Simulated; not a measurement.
# BFGaGeH5: a spread of methods and bases, part 2 of 2

Gaussian basis; the settings change from run to run. Earlier steps stand in the parts before.

**7. B97M-V/6-31G***

Set apart from the defaults: charge -1, multiplicity 2, a grid of angular degree 11.

in.yaml reads:

```yaml
crystal:
  periodic: [false, false, false]
  atoms:
    - {symbol: B, position_ang: [-0.950806, 1.596302, 0.426657]}
    - {symbol: Ge, position_ang: [0.653540, 0.434463, -0.046546]}
    - {symbol: F, position_ang: [1.856125, 0.496152, 1.239781]}
    - {symbol: Ga, position_ang: [0.097214, -1.938924, -0.403740]}
    - {symbol: H, position_ang: [-1.795725, 1.768868, -0.400804]}
    - {symbol: H, position_ang: [-1.101891, 2.039262, 1.523647]}
    - {symbol: H, position_ang: [1.406850, 0.963357, -1.290988]}
    - {symbol: H, position_ang: [-0.841887, -2.324734, -1.602587]}
    - {symbol: H, position_ang: [0.676590, -3.034746, 0.554590]}
basis:
  gaussian: {orbitals: "6-31G*", final_grid: {core_spheres: 5, valence_spheres: 4, degree: 11}}
total_charge: -1
magnetization: {spin_polarized: true, initial_magnetization: 1}
hamiltonian: {xc: {name: B97M-V}}
```

Run with:

```bash
$ dft run in.yaml --threads 4 --pin off --events-out ev --progress --plain --max-ram 10444MiB
```

The log of the run (excerpt; [...] marks lines left out):

```text
Functional definition: B97M-V
  name "B97M-V"
  cite "Mardirossian & Head-Gordon, J. Chem. Phys. 142, 074111 (2015) doi:10.1063/1.4907719"
  cite "Becke, J. Chem. Phys. 107, 8554 (1997) doi:10.1063/1.475007"
  cite "Vydrov & Van Voorhis, J. Chem. Phys. 133, 244103 (2010) doi:10.1063/1.3521275"
  # Of w^i u^j: cxij and so on, Table III.
[...]
  gx(w, u) = cx00 + cx01*u + cx02*u^2 + (cx10 + cx11*u)*w
  gss(w, u) = css00 + css02*u^2 + css10*w + (css32*w^3 + css42*w^4)*u^2
  gos(w, u) = cos00 + cos01*u + cos03*u^3 + cos10*w + cos32*w^3*u^2
[...]
      + integral(e_c_pw_mod_opposite_spin*gos(b97_w_opposite, b97_u_opposite)) + vv10(b, c)
1248 factors; their error is unknown
[...]
mean field -112334.92706844 eV, -4128.2324264170 hartree, gradient 7.3e-5 eV, S^2 0.756517; 1 other end points of the search recorded, 0 dependent functions left out
reference -112334.92714247 eV, -4128.2324291372 hartree; 42, 41 occupied and 68, 69 virtual orbitals, 1248 factors
Total energy: -112334.92714247 eV, -4128.2324291372 hartree
```

Wall time 3.2 s (4 threads of AMD EPYC 9R05, shared host); peak memory 0.43 GiB.

⟨S²⟩ 0.757.

**8. r2SCANh/x2c-TZVPPall**

Set apart from the defaults: coordinates scaled by 1.25, a point charge of 0.50 e beside it, D4 dispersion.

in.yaml reads:

```yaml
crystal:
  periodic: [false, false, false]
  atoms:
    - {symbol: B, position_ang: [-1.188508, 1.995377, 0.533321]}
    - {symbol: Ge, position_ang: [0.816924, 0.543078, -0.058182]}
    - {symbol: F, position_ang: [2.320157, 0.620190, 1.549726]}
    - {symbol: Ga, position_ang: [0.121517, -2.423655, -0.504675]}
    - {symbol: H, position_ang: [-2.244656, 2.211085, -0.501005]}
    - {symbol: H, position_ang: [-1.377363, 2.549078, 1.904559]}
    - {symbol: H, position_ang: [1.758563, 1.204197, -1.613735]}
    - {symbol: H, position_ang: [-1.052359, -2.905917, -2.003234]}
    - {symbol: H, position_ang: [0.845738, -3.793432, 0.693237]}
basis:
  gaussian: {orbitals: x2c-TZVPPall, point_charges: [{charge: 0.50, position_ang: [6.506, 0.990, 0.464]}]}
hamiltonian: {xc: {name: r2SCANh}, dispersion: d4}
output: {forces: true}
```

Same command.

The log of the run (excerpt; [...] marks lines left out):

```text
Functional definition: r2SCANh
  name "r2SCANh"
  cite "Bursch, Neugebauer, Ehlert & Grimme, J. Chem. Phys. 156, 134105 (2022) doi:10.1063/5.0086040"
  cite "Furness, Kaplan, Ning, Perdew & Sun, J. Phys. Chem. Lett. 11, 8208 (2020) doi:10.1021/acs.jpclett.0c02405"
  cite "Furness, Kaplan, Ning, Perdew & Sun, J. Phys. Chem. Lett. 11, 9248 (2020) doi:10.1021/acs.jpclett.0c03077"
  parent r2scan
[...]
1403 factors; their error is unknown
[...]
mean field -113475.50822835 eV, -4170.1480109298 hartree, gradient 8.6e-5 eV, S^2 0.000000; 0 other end points of the search recorded, 0 dependent functions left out
[...]
reference -113475.50824406 eV, -4170.1480115072 hartree; 41, 41 occupied and 187, 187 virtual orbitals, 1403 factors
Total energy: -113475.57513624 eV, -4170.1504697496 hartree
Relativity: scalar
Atom 0 at    -1.188508     1.995377     0.533321 Å, force    -1.275558     0.845848     0.512932 eV/Å
Atom 1 at     0.816924     0.543078    -0.058182 Å, force     1.192638     0.559737     0.576083 eV/Å
Atom 2 at     2.320157     0.620190     1.549726 Å, force    -2.313678    -0.053397    -2.678995 eV/Å
Atom 3 at     0.121517    -2.423655    -0.504675 Å, force    -0.128620    -0.959285    -0.058192 eV/Å
Atom 4 at    -2.244656     2.211085    -0.501005 Å, force     2.649893    -0.632200     2.401352 eV/Å
Atom 5 at    -1.377363     2.549078     1.904559 Å, force     0.576181    -1.425699    -3.355964 eV/Å
Atom 6 at     1.758563     1.204197    -1.613735 Å, force    -1.171463    -0.792330     2.200415 eV/Å
Atom 7 at    -1.052359    -2.905917    -2.003234 Å, force     1.466223     0.681873     1.869120 eV/Å
Atom 8 at     0.845738    -3.793432     0.693237 Å, force    -0.903787     1.777504    -1.511100 eV/Å
Dipole moment:    -0.983270    -0.239413    -0.530252 e Å
```

Run time: 2 s. Hardware: 4 threads of AMD EPYC 9R05, shared host; peak memory 0.72 GiB.

Largest force 3.691 eV/Å, dipole 5.49 D.

**9. revPBE/cc-pVDZ**

Set apart from the defaults: multiplicity 3, restricted open-shell orbitals, relativity set to scalar, the search for lower states set to off.

in.yaml reads:

```yaml
crystal:
  periodic: [false, false, false]
  atoms:
    - {symbol: B, position_ang: [-0.950806, 1.596302, 0.426657]}
    - {symbol: Ge, position_ang: [0.653540, 0.434463, -0.046546]}
    - {symbol: F, position_ang: [1.856125, 0.496152, 1.239781]}
    - {symbol: Ga, position_ang: [0.097214, -1.938924, -0.403740]}
    - {symbol: H, position_ang: [-1.795725, 1.768868, -0.400804]}
    - {symbol: H, position_ang: [-1.101891, 2.039262, 1.523647]}
    - {symbol: H, position_ang: [1.406850, 0.963357, -1.290988]}
    - {symbol: H, position_ang: [-0.841887, -2.324734, -1.602587]}
    - {symbol: H, position_ang: [0.676590, -3.034746, 0.554590]}
basis:
  gaussian: {orbitals: cc-pVDZ}
magnetization: {spin_polarized: false, initial_magnetization: 2}
hamiltonian: {xc: {name: revPBE}, pseudopotentials: {relativity: scalar}}
scf: {lower_state_search: off}
output: {forces: true}
```

The command is unchanged.

The log of the run (excerpt; [...] marks lines left out):

```text
Functional definition: revPBE
  name "revPBE"
  cite "Zhang & Yang, Phys. Rev. Lett. 80, 890 (1998) doi:10.1103/PhysRevLett.80.890"
  cite "Perdew, Burke & Ernzerhof, Phys. Rev. Lett. 77, 3865 (1996) doi:10.1103/PhysRevLett.77.3865"
[...]
1333 factors; their error is unknown
[...]
mean field -113234.03374568 eV, -4161.2739873691 hartree, gradient 5.9e-6 eV, S^2 2.000000; 0 other end points of the search recorded, 0 dependent functions left out
[...]
reference -113234.03380450 eV, -4161.2739895307 hartree; 42, 40 occupied and 65, 67 virtual orbitals, 1333 factors
Total energy: -113234.03380450 eV, -4161.2739895307 hartree
Relativity: scalar
Atom 0 at    -0.950806     1.596302     0.426657 Å, force    -1.090160     0.047301     0.308530 eV/Å
Atom 1 at     0.653540     0.434463    -0.046546 Å, force     0.097396     0.810874    -0.487958 eV/Å
Atom 2 at     1.856125     0.496152     1.239781 Å, force     0.529178    -0.115929     0.502020 eV/Å
Atom 3 at     0.097214    -1.938924    -0.403740 Å, force    -0.198447    -1.025017    -0.210446 eV/Å
Atom 4 at    -1.795725     1.768868    -0.400804 Å, force     0.007511    -0.179167    -0.749764 eV/Å
Atom 5 at    -1.101891     2.039262     1.523647 Å, force     0.444783    -0.104271     0.664913 eV/Å
Atom 6 at     1.406850     0.963357    -1.290988 Å, force     0.328736     0.018056    -0.336083 eV/Å
Atom 7 at    -0.841887    -2.324734    -1.602587 Å, force    -0.161806     0.375631    -0.099410 eV/Å
Atom 8 at     0.676590    -3.034746     0.554590 Å, force     0.042810     0.172523     0.408198 eV/Å
Dipole moment:    -0.016667    -0.316272    -0.299500 e Å
Checks for a lower state left out: stability, starts, cluster_reference, orbital_swaps, neighbouring_geometries, increment
```

Wall time 0.55 s (4 threads of AMD EPYC 9R05, shared host); peak memory 0.43 GiB.

Largest force 1.134 eV/Å, dipole 2.09 D.

**10. SVWN5/6-31G**

This run has density fitting with cc-pVTZ-jkfit, a grid of angular degree 47, high accuracy.

in.yaml, as its differences from that of step 9:

```diff
@@ -13,6 +13,5 @@
 basis:
-  gaussian: {orbitals: cc-pVDZ}
-magnetization: {spin_polarized: false, initial_magnetization: 2}
-hamiltonian: {xc: {name: revPBE}, pseudopotentials: {relativity: scalar}}
-scf: {lower_state_search: off}
+  gaussian: {orbitals: 6-31G, fitting: {mean_field: cc-pVTZ-jkfit}, final_grid: {core_spheres: 20, valence_spheres: 16, degree: 47}}
+hamiltonian: {xc: {name: SVWN5}}
+accuracy: high
 output: {forces: true}
```

Launched as before.

The log of the run (excerpt; [...] marks lines left out):

```text
Functional definition: SVWN5
  name "SVWN5"
  cite "Dirac, Proc. Camb. Phil. Soc. 26, 376 (1930) doi:10.1017/S0305004100016108"
  cite "Slater, Phys. Rev. 81, 385 (1951) doi:10.1103/PhysRev.81.385"
  cite "Vosko, Wilk & Nusair, Can. J. Phys. 58, 1200 (1980) doi:10.1139/p80-159"
[...]
722 factors; integrals over basis functions are off by at most 2.6e-2 eV
[...]
mean field -112156.39745007 eV, -4121.6715839533 hartree, gradient 1.4e-8 eV, S^2 0.000000; 0 other end points of the search recorded, 0 dependent functions left out
[...]
reference -112156.39745510 eV, -4121.6715841383 hartree; 41, 41 occupied and 45, 45 virtual orbitals, 722 factors
Total energy: -112156.39745510 eV, -4121.6715841383 hartree
Atom 0 at    -0.950806     1.596302     0.426657 Å, force     0.500550    -0.425545    -0.200111 eV/Å
Atom 1 at     0.653540     0.434463    -0.046546 Å, force    -0.808541    -0.114421    -0.037285 eV/Å
Atom 2 at     1.856125     0.496152     1.239781 Å, force     0.341879     0.016060     0.394482 eV/Å
Atom 3 at     0.097214    -1.938924    -0.403740 Å, force     0.026802     0.291873     0.003607 eV/Å
Atom 4 at    -1.795725     1.768868    -0.400804 Å, force    -0.162931     0.009606    -0.229563 eV/Å
Atom 5 at    -1.101891     2.039262     1.523647 Å, force     0.021779     0.070212     0.280897 eV/Å
Atom 6 at     1.406850     0.963357    -1.290988 Å, force     0.059417     0.015432    -0.226953 eV/Å
Atom 7 at    -0.841887    -2.324734    -1.602587 Å, force     0.036524     0.043950     0.048132 eV/Å
Atom 8 at     0.676590    -3.034746     0.554590 Å, force    -0.015479     0.092833    -0.033206 eV/Å
Dipole moment:    -0.386330    -0.108888    -0.366809 e Å
```

Run time: 0.35 s. Hardware: 4 threads of AMD EPYC 9R05, shared host; peak memory 0.43 GiB.

Largest force 0.817 eV/Å, dipole 2.61 D.

**11. All runs side by side**

```
               level  charge  multiplicity              geometry  functions  energy (eV)    time
 PBE-QIDH/def2-mTZVP      -1             2                shaken        125  -112332.507   2.8 s
    BHLYP/def2-TZVPP       0             1               relaxed        228  -112369.525  0.85 s
     B3LYP/def2-SVPD      -1             2               relaxed        159  -112358.847   5.5 s
   PBE0-DH/def2-SVPD       0             1                shaken        159  -112327.753   3.9 s
     B97/def2-mTZVPP       0             1                shaken        140  -112360.291     1 s
       B97M-V/6-31G*      -1             2               relaxed        110  -112334.927   3.2 s
r2SCANh/x2c-TZVPPall       0             1  scaled, point charge        228  -113475.575     2 s
      revPBE/cc-pVDZ       0             3               relaxed        107  -113234.034  0.55 s
         SVWN5/6-31G       0             1               relaxed         86  -112156.397  0.35 s
```

**12. What came out**

The summary covers parts 1 to 2.

| quantity | value |
| --- | --- |
| runs | 9 |
| quickest | SVWN5/6-31G, 0.35 s |
| slowest | B3LYP/def2-SVPD, 5.5 s |
| spread of total energies, same state and geometry | 213.1 eV |
| dipole, same state and geometry | 2.41 to 2.61 D |

In words: B3LYP/def2-SVPD took 16 times as long as SVWN5/6-31G. The jobs differ in tasks and options as well as level. Total energies at one charge and spin differ by 213 eV between levels, so only differences within one level mean anything. At the PBE0-D4/def2-TZVP geometry and in the same state, the sound runs without point charges leave forces up to 0.82 eV/Å (SVWN5/6-31G), against 22.7 eV/Å where the atoms were moved.
